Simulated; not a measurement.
# HoTeI: a trial structure relaxed, part 2 of 2

Where does this trial cell of HoTeI go when cell and atoms are let free?

DFT PBE, scalar-relativistic, plane waves, PAW; 4f electrons in the core of a trivalent norm-conserving potential. The steps go on from the part before.

### Step 4. Second relaxation, mesh chosen anew

Input file input.yaml:

```yaml
crystal:
  lattice:
    - [5.5735039398, 0.0, 0.0]
    - [-2.7867519699, 4.826796, 0.0]
    - [0.0, 0.0, 3.4647139447]
  atoms:
    - { symbol: Ho, position: [0.0, 0.0, 0.0] }
    - { symbol: Te, position: [0.3333333333, 0.6666666667, 0.5] }
    - { symbol: I, position: [0.6666666667, 0.3333333333, 0.5] }
basis:
  ecutwfc: 690
kpoints:
  mp_grid: { grid: [12, 12, 14] }
hamiltonian:
  xc: pbe
  pseudopotentials:
    kind: paw
    paw: { Ho: "pseudopotentials/pbe/nc/lanthanide_3plus/Ho.nc.paw" }
scf:
  occupations: { method: gaussian, width: 0.1 }
output:
  forces: true
  stress: true
  eigenvalues: true
  write_density: true
  write_potential: true
  elf: true
  volumetric_format: npy
relax:
  adjacent_minimum: "off"
  f_tol: 0.01
  max_steps: 80
  cell: { stress_tol: 0.05 }
```

On the command line:

```
$ dft run input.yaml --threads 1 --pin off --max-ram 2560MiB --backend cpu --events-out ev --progress --plain --runs-dir out
```

Log, cut to the lines that bear on the results:

```text
Warning: RAYON_NUM_THREADS=1 ignored (pool sized by the plan → 1); use --threads N
Ho: read from a norm-conserving record beside PAW files; such a site has no one-centre terms, and under a hybrid no exact exchange with its core (scaled_semilocal), whatever hamiltonian.pseudopotentials.frozen_core_exchange says
[...]
Pseudopotentials: kind: paw
Pseudopotential: Ho, nc, valence charge 11, recommended cutoff 680.284656 eV (normal), <dir>
Pseudopotential: Te, paw, valence charge 16, recommended cutoff 420 eV (normal), Te.paw
Pseudopotential: I, paw, valence charge 17, recommended cutoff 420 eV (normal), I.paw
Functional definition: PBE
[...]
Crystal: 3 atoms, lattice volume = 93.208 Å³
Basis set: ecut = 690 eV, 3801 PW (Γ), exchange–correlation on 96×96×60 points (8 copies of the dense FFT grid, shifted against one another)
[...]
  atom   3  I      0.00000000    -0.00000000    -0.00000000
[...]
--- Stress (GPa, compression-positive) ---
        0.012252       0.000000       0.000000
        0.000000       0.012252      -0.000000
        0.000000      -0.000000      -0.010547
  P = ⅓ Tr σ = 0.0047 GPa (0.047 kbar)
--- Band table (eV; the first three rows and the last of 152) ---
[... band rows left out ...]
[...]
--- Relaxed structure (3 steps of the walk, 3 accepted, 1 SCFs on fresh bases) ---
  F+E_penalty+E_count = -15695.06817882 eV   max|allowed force component| = 1.395e-16 eV/Å   (the final SCF, on the basis selected at the relaxed cell)
  cell:  # Å, volume = 93.2679 Å³
    - [5.5966286105304786, 2.5673541855863766e-18, 6.313245097504991e-34]
    - [-2.7983143052652393, 4.846822552266199, 2.310808086004392e-34]
    - [3.924566764785941e-34, 3.924566764785941e-34, 3.4383392975247418]
  atoms:
    - { symbol: Ho, position: [-1.5009972341439687e-34, -1.7733686366187837e-34, 0.0] }
    - { symbol: Te, position: [0.33333333333333337, 0.6666666666666667, 0.5] }
    - { symbol: I, position: [0.6666666666666667, 0.33333333333333337, 0.5] }
```

Run time: 6.2 min. Hardware: 1 thread of Intel Xeon at 2.70GHz, shared host; peak memory 0.9 GiB.

Step by step:

```
step  E - E(step 1) (eV/cell)  largest force component (eV/Å)  pressure (GPa)  volume (Å³)
   1                   0.0000                          0.0000            0.00        93.21
   2                  -0.0022                          0.0000            0.10        93.12
   3                  -0.0034                          0.0000            0.00        93.27
   4                  -0.0034                          0.0000            0.00        93.27
```

Step 1 is the start. Step 4 repeats the geometry before it on a plane-wave basis chosen anew for that cell, so its energy need not be comparable with the rows above.

|  | before | after | change |
| --- | --- | --- | --- |
| a (Å) | 5.574 | 5.597 | +0.4 % |
| b (Å) | 5.574 | 5.597 | +0.4 % |
| c (Å) | 3.465 | 3.438 | -0.8 % |
| volume (Å³/atom) | 31.07 | 31.09 | +0.1 % |
| shortest distance (Å) | 3.218 | 3.231 | +0.4 % |
| space group (0.01 Å) | P-6m2 | P-6m2 | same |

Forces and stress were held to the start's 12 operations: a distortion of lower symmetry was not tested.

Density in a lattice plane of the grid's cell (edges 5.60 and 5.60 Å, at 0.500 of the third edge), which holds Te and I.

Ten even steps from ' ' (0.08 e/Å³) to '@' (17.73 e/Å³):
```
                                                
                                                
                                                
                ........                        
              ::======::                        
            ::++%%##==..                        
          ..==%%@@**--                          
          ::==**++--..                          
          ..::::..                              
                                                
                                ..::::..        
                            ..--**##++::        
                            --##@@@@++..        
                          ..++%%@@**::          
                          ..==++==..            
                            ......              
                                                
                                                
                                                
                                                
```
Columns run along the first of these edges and rows up along the second, over one cell in 24 and 20 even steps from the bottom left corner. Atoms in the plane (fractional): Te at (0.33, 0.67), I at (0.67, 0.33).

ELF in the same plane.

Ten even steps from '0' (0.01) to '9' (0.71):
```
775433444444444444334677
654456787766778775444566
444579987666789986444444
335799865445689985333333
236898631013689863222222
246876300003688632234432
246764000025775324577653
246763000256753357999863
246664224566434689999874
246776667764247888888874
246888887633578765678874
247999985335887522368874
236898753358875363368863
235665423589863343689863
234443224799864346899742
334432235899876778998532
455433236899888889975323
666543235678877887543235
777543223344555443222356
876533222222222222233567
```
Columns run along the first of these edges and rows up along the second, over one cell in 24 and 20 even steps from the bottom left corner. Atoms in the plane (fractional): Te at (0.33, 0.67), I at (0.67, 0.33).

Both are smooth fields of the valence electrons: close to the nuclei they are not physical.

The highest ELF values outside the cores: 0.75 beside I, off the lines to its neighbours, 1.2 Å from I; 0.72 beside Te, off the lines to its neighbours, 1.4 Å from Te; 0.59 between the atoms, 1.7 Å from Ho.

### Step 5. Summary of results

This closing draws on all 2 parts. Changes of volume or cell count from the first structure of part 1.

```
                              quantity                                                                       value
symmetry at the end (tolerance 0.05 Å)                                                 space group P-6m2 (No. 187)
                     conventional cell  a = 5.597 Å, b = 5.597 Å, c = 3.438 Å, α = 90.00°, β = 90.00°, γ = 120.00°
                                volume                                                               31.09 Å³/atom
              energy over the elements                                                               -0.27 eV/atom
                       gap on the mesh                                                                none (metal)
```

**Reading.** The space group P-6m2 (No. 187) is kept, and the volume per atom shrinks by 15.2 % from the first guess. It lies below the elements, which doesn't yet make it stable: competing phases were not computed in this session. No finished test with a distortion of lower symmetry is shown, so the end may be a saddle point. The runs treat Ho, I, Te without spin-orbit coupling. The lanthanide's 4f electrons sit in the core of its potential, so it is trivalent by construction and shows no f bands or moments.

